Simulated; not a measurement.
# Sr: energies, forces and stress near the listed structure, part 2 of 2

A set of self-consistent runs on Sr under random distortions, further strains and shifts, other functionals, to map its energy surface near the listed cell.

DFT PBEsol, scalar-relativistic, plane waves, PAW.

### 6 A further run, with the input changed

The input, input.yaml:

```yaml
crystal:
  lattice:
    - [0.003224891, 3.0019780155, 2.977669639]
    - [2.951870511, 0.017341395, 2.963553135]
    - [2.92248141, 2.9584724105, 0.046730496]
  atoms:
    - { symbol: Sr, position: [0.0, 0.0, 0.0] }
basis:
  ecutwfc: 420
kpoints:
  mp_grid: { grid: [10, 10, 10] }
hamiltonian:
  xc: pbesol
scf:
  occupations: { method: tetrahedron_uncorrected }
  mixing: { preconditioner: resta }
  convergence: { dr2_threshold: 0.0001 }
output:
  forces: true
  eigenvalues: true
  stress: true
```

On the command line:

```bash
$ dft run input.yaml --threads 1 --pin off --max-ram 1331MiB --backend cpu --events-out ev --progress --plain --runs-dir out
```

Standard output, shortened:

```text
Warning: scf.convergence.dr2_threshold = 1e-4 eV is looser than this run's default, which is 1e-7 eV or tighter. The error in the forces grows as the threshold's square root, so leave the key out unless less accurate forces are enough
Warning: output.stress: scf.convergence.dr2_threshold = 1e-4 eV is looser than the 1e-10 eV advised for a printed stress (1e-10 eV for each atom of the cell: 1). What an SCF threshold leaves in a stress goes as its square root, and in the free energy as the threshold itself, and one [...]
Warning: RAYON_NUM_THREADS=1 ignored (pool sized by the plan → 1); use --threads N
[...]
Pseudopotentials: kind: paw
Pseudopotential: Sr, paw, valence charge 10, recommended cutoff 420 eV (normal), Sr.paw
Functional definition: PBEsol
[...]
Crystal: 1 atoms, lattice volume = 51.411 Å³
Basis set: ecut = 420 eV, 969 PW (Γ), exchange–correlation on 60×60×60 points (8 copies of the dense FFT grid, shifted against one another)
Bands: 9, of which v1, the nominal top of the filled ones, is band 5 counted from 1 (4 counted from 0)
Symmetry: 2 space group operations
Space group: P-1 (ITA 2), of the structure as read, at distance tolerance 3.7e-5 Å
k-points: 504 of 1000
[...]
SCF iter   1: F=—  HF=-3492.209483 eV  |F-HF|=—  |Δ(HF+E_count)|=         —  Δρ=1.55e-3  dr2=1.24e-3  ethr=1.77e-3  ⟨swp⟩=7.5  Hψ=42182  notcnv=0
[...]
SCF iter   6: F=-3492.209946 eV  HF=-3492.209946 eV  |F-HF|=8.64e-12  |Δ(HF+E_count)|=  3.77e-10  Δρ=2.17e-7  dr2=2.01e-11  ethr=1.03e-11  ⟨swp⟩=1.0  Hψ=16190  notcnv=0
[...]
SCF converged after 6 iterations
Free energy (F): -3492.209946 eV
[...]
E sigma→0 (E₀):  -3492.209946 eV
Entropy (-TS):   -0.000121 eV (-0.121 meV/atom)
Fermi energy:    5.487081 eV
[...]
--- Forces (eV/Å), atoms counted from 1 ---
  atom   1  Sr     0.00000000     0.00000000     0.00000000
[...]
--- Stress (GPa, compression-positive) ---
        0.017934       0.126637      -0.175827
        0.126637       0.028728      -0.291698
       -0.175827      -0.291698       0.043114
  P = ⅓ Tr σ = 0.0299 GPa (0.299 kbar)
--- Band table (eV; the first three rows and the last of 504) ---
  k-point 0: bands = ["-30.9302", "-12.8186", "-12.8176", "-12.8151", "1.6993", "7.7619", "7.8516", "7.9898", "9.4097"]
[...]
```

Wall time 14 s (1 thread of an Arm CPU, shared host); peak memory 0.48 GiB.

### 7 Can this result be trusted?

The run converged and reported no error, with warnings (band table not solved further, force scf threshold loose, stress scf threshold loose). Its log warns: «scf.convergence.dr2_threshold = 1e-4 eV is looser than this run's default, which is 1e-7 eV or tighter. The error in the forces grows as the threshold's square root ...»

The threshold asked is loose, but the program put off the close and ended at dr2 = 2.0e-11, so little accuracy was lost here.

To undo it: delete scf.convergence.dr2_threshold (the default then holds).

| run | ending | energy change | pressure (GPa) | gap (eV) | force (eV/Å) | cycles | time |
| --- | --- | --- | --- | --- | --- | --- | --- |
| step 5 | converged | 0 | 0.1 | 0.00 | 0.00 | 6 | 19 s |
| altered | converged | +1.4 meV/atom (σ→0) | 0.0 | 0.00 | 0.00 | 6 | 14 s |

Changing the smearing, mixing and convergence setting moves the energy by +1.4 meV/atom (σ→0 values).

### 8 A distortion of lower symmetry

What differs from the listed cell: strain xx, yy, zz, yz, xz, xy = -0.2, -0.2, -9.2, +0.0, +0.0, +0.0 %.

The input, input.yaml:

```yaml
crystal:
  lattice:
    - [0.0, 3.035595983, 2.761784483]
    - [3.035595983, 0.0, 2.761784483]
    - [3.035595983, 3.035595983, 0.0]
  atoms:
    - { symbol: Sr, position: [0.0, 0.0, 0.0] }
basis:
  ecutwfc: 420
kpoints:
  mp_grid: { grid: [10, 10, 10] }
hamiltonian:
  xc: pbesol
scf:
  occupations: { method: gaussian, width: 0.05 }
output:
  forces: true
  stress: true
  eigenvalues: true
  populations: true
```

On the command line:

```bash
$ dft run input.yaml --threads 1 --pin off --max-ram 1331MiB --backend cpu --events-out ev --progress --plain --runs-dir out
```

Standard output, shortened:

```text
Warning: RAYON_NUM_THREADS=1 ignored (pool sized by the plan → 1); use --threads N
[...]
[... 3 set-up lines as earlier in the session ...]
[...]
Crystal: 1 atoms, lattice volume = 50.899 Å³
Basis set: ecut = 420 eV, 977 PW (Γ), exchange–correlation on 60×60×60 points (8 copies of the dense FFT grid, shifted against one another)
Bands: 9, of which v1, the nominal top of the filled ones, is band 5 counted from 1 (4 counted from 0)
[... 1 set-up line as earlier in the session ...]
Space group: I4/mmm (ITA 139), of the structure as read, at distance tolerance 3.7e-5 Å
k-points: 102 of 1000
[...]
SCF iter   1: F=—  HF=-3492.211571 eV  |F-HF|=—  |Δ(HF+E_count)|=         —  Δρ=1.52e-3  dr2=1.09e-3  ethr=1.77e-3  ⟨swp⟩=6.9  Hψ=8157  notcnv=0
[...]
SCF iter   6: F=-3492.211980 eV  HF=-3492.211980 eV  |F-HF|=5.13e-10  |Δ(HF+E_count)|=   2.41e-8  Δρ=1.31e-6  dr2=5.74e-10  ethr=7.42e-10  ⟨swp⟩=4.0  Hψ=4619  notcnv=0
[...]
SCF converged after 6 iterations
Free energy (F): -3492.211980 eV
[...]
E sigma→0 (E₀):  -3492.211353 eV
Entropy (-TS):   -0.001253 eV (-1.253 meV/atom)
Fermi energy:    5.574470 eV
[...]
--- Forces (eV/Å), atoms counted from 1 ---
  atom   1  Sr    -0.00000000     0.00000000    -0.00000000
[...]
--- Stress (GPa, compression-positive) ---
        0.171993       0.000000       0.000000
        0.000000       0.171993      -0.000000
        0.000000      -0.000000       0.224347
  P = ⅓ Tr σ = 0.1894 GPa (1.894 kbar)
--- Band table (eV; the first three rows and the last of 102) ---
  k-point 0: bands = ["-30.8402", "-12.7273", "-12.7273", "-12.7171", "1.7581", "7.8248", "7.8248", "8.3186", "9.1154"]
[...]
--- Löwdin populations: 1 site ---
  site symbol       q [e]
     0     Sr      9.5581
  spilling = 0.044193 (of n_electrons = 10.000000)
```

Wall time 3.7 s (1 thread of an Arm CPU, shared host); peak memory 0.32 GiB.

Per atom:

| atom | Löwdin electrons |
| --- | --- |
| Sr1 | 9.56 |

The Löwdin counts miss 0.44 of the 10 electrons, which the atomic orbitals do not span, so they are no charges.

### 9 Variant: dispersion d4

input.yaml, as its differences from that of step 8:

```diff
@@ -13,2 +13,3 @@
   xc: pbesol
+  dispersion: d4
 scf:
@@ -17,4 +18,3 @@
   forces: true
+  eigenvalues: true
   stress: true
-  eigenvalues: true
-  populations: true
```

On the command line:

```bash
$ dft run input.yaml --threads 1 --pin off --max-ram 1331MiB --backend cpu --events-out ev --progress --plain --runs-dir out
```

Standard output, shortened:

```text
Warning: RAYON_NUM_THREADS=1 ignored (pool sized by the plan → 1); use --threads N
[...]
[... 3 set-up lines as earlier in the session ...]
[...]
Crystal: 1 atoms, lattice volume = 50.899 Å³
Basis set: ecut = 420 eV, 977 PW (Γ), exchange–correlation on 60×60×60 points (8 copies of the dense FFT grid, shifted against one another)
Bands: 9, of which v1, the nominal top of the filled ones, is band 5 counted from 1 (4 counted from 0)
[... 2 set-up lines as earlier in the session ...]
k-points: 102 of 1000
[...]
SCF iter   1: F=—  HF=-3492.266873 eV  |F-HF|=—  |Δ(HF+E_count)|=         —  Δρ=1.52e-3  dr2=1.09e-3  ethr=1.77e-3  ⟨swp⟩=6.9  Hψ=8157  notcnv=0
[...]
SCF iter   6: F=-3492.267282 eV  HF=-3492.267282 eV  |F-HF|=5.13e-10  |Δ(HF+E_count)|=   2.41e-8  Δρ=1.31e-6  dr2=5.74e-10  ethr=7.42e-10  ⟨swp⟩=4.0  Hψ=4619  notcnv=0
[...]
SCF converged after 6 iterations
Free energy (F): -3492.267282 eV
[...]
E sigma→0 (E₀):  -3492.266656 eV
Entropy (-TS):   -0.001253 eV (-1.253 meV/atom)
Fermi energy:    5.574470 eV
[...]
--- Forces (eV/Å), atoms counted from 1 ---
  atom   1  Sr    -0.00000000     0.00000000     0.00000000
[...]
--- Stress (GPa, compression-positive) ---
       -0.008003       0.000000       0.000000
        0.000000      -0.008003       0.000000
        0.000000       0.000000       0.045763
  P = ⅓ Tr σ = 0.0099 GPa (0.099 kbar)
--- Band table (eV; the first three rows and the last of 102) ---
  k-point 0: bands = ["-30.8402", "-12.7273", "-12.7273", "-12.7171", "1.7581", "7.8248", "7.8248", "8.3186", "9.1154"]
[...]
```

Run time: 2.8 s. Hardware: 1 thread of an Arm CPU, shared host; peak memory 0.32 GiB.

| run | ending | energy change | pressure (GPa) | gap (eV) | force (eV/Å) | cycles | time |
| --- | --- | --- | --- | --- | --- | --- | --- |
| step 8 | converged | 0 | 0.2 | 0.00 | 0.00 | 6 | 3.7 s |
| variant | converged | -55.3 meV/atom (offset of the dispersion model) | 0.0 | 0.00 | 0.00 | 6 | 2.8 s |

Changing the dispersion term moves the energy by -55.3 meV/atom. The dispersion term adds attraction between atoms and pulls the pressure down.

### 10 All points side by side

What follows sums up all 2 parts.

| step | case | energy (meV/atom) | pressure (GPa) | largest force (eV/Å) | gap on the mesh (eV) |
| --- | --- | --- | --- | --- | --- |
| 2 | a distortion of lower symmetry | +0.0 | -0.6 | 0.00 | 0.00 |
| 3 | another functional, on a distorted cell: LDA | n/a | -1.6 | 0.00 | 0.00 |
| 5 | a random distortion, cell strained | -4.9 | 0.1 | 0.00 | 0.00 |
| 8 | a distortion of lower symmetry | -4.9 | 0.2 | 0.00 | 0.00 |

Energies are counted from step 2, with the smearing taken to zero. Other atoms or functionals have another zero of energy (n/a). A gap of 0.00 means none on the mesh at this level.

With one atom in the cell, moving it shifts the whole crystal, so no force arises from that. The distorted cells of the listed formula and level show no gap on the mesh.
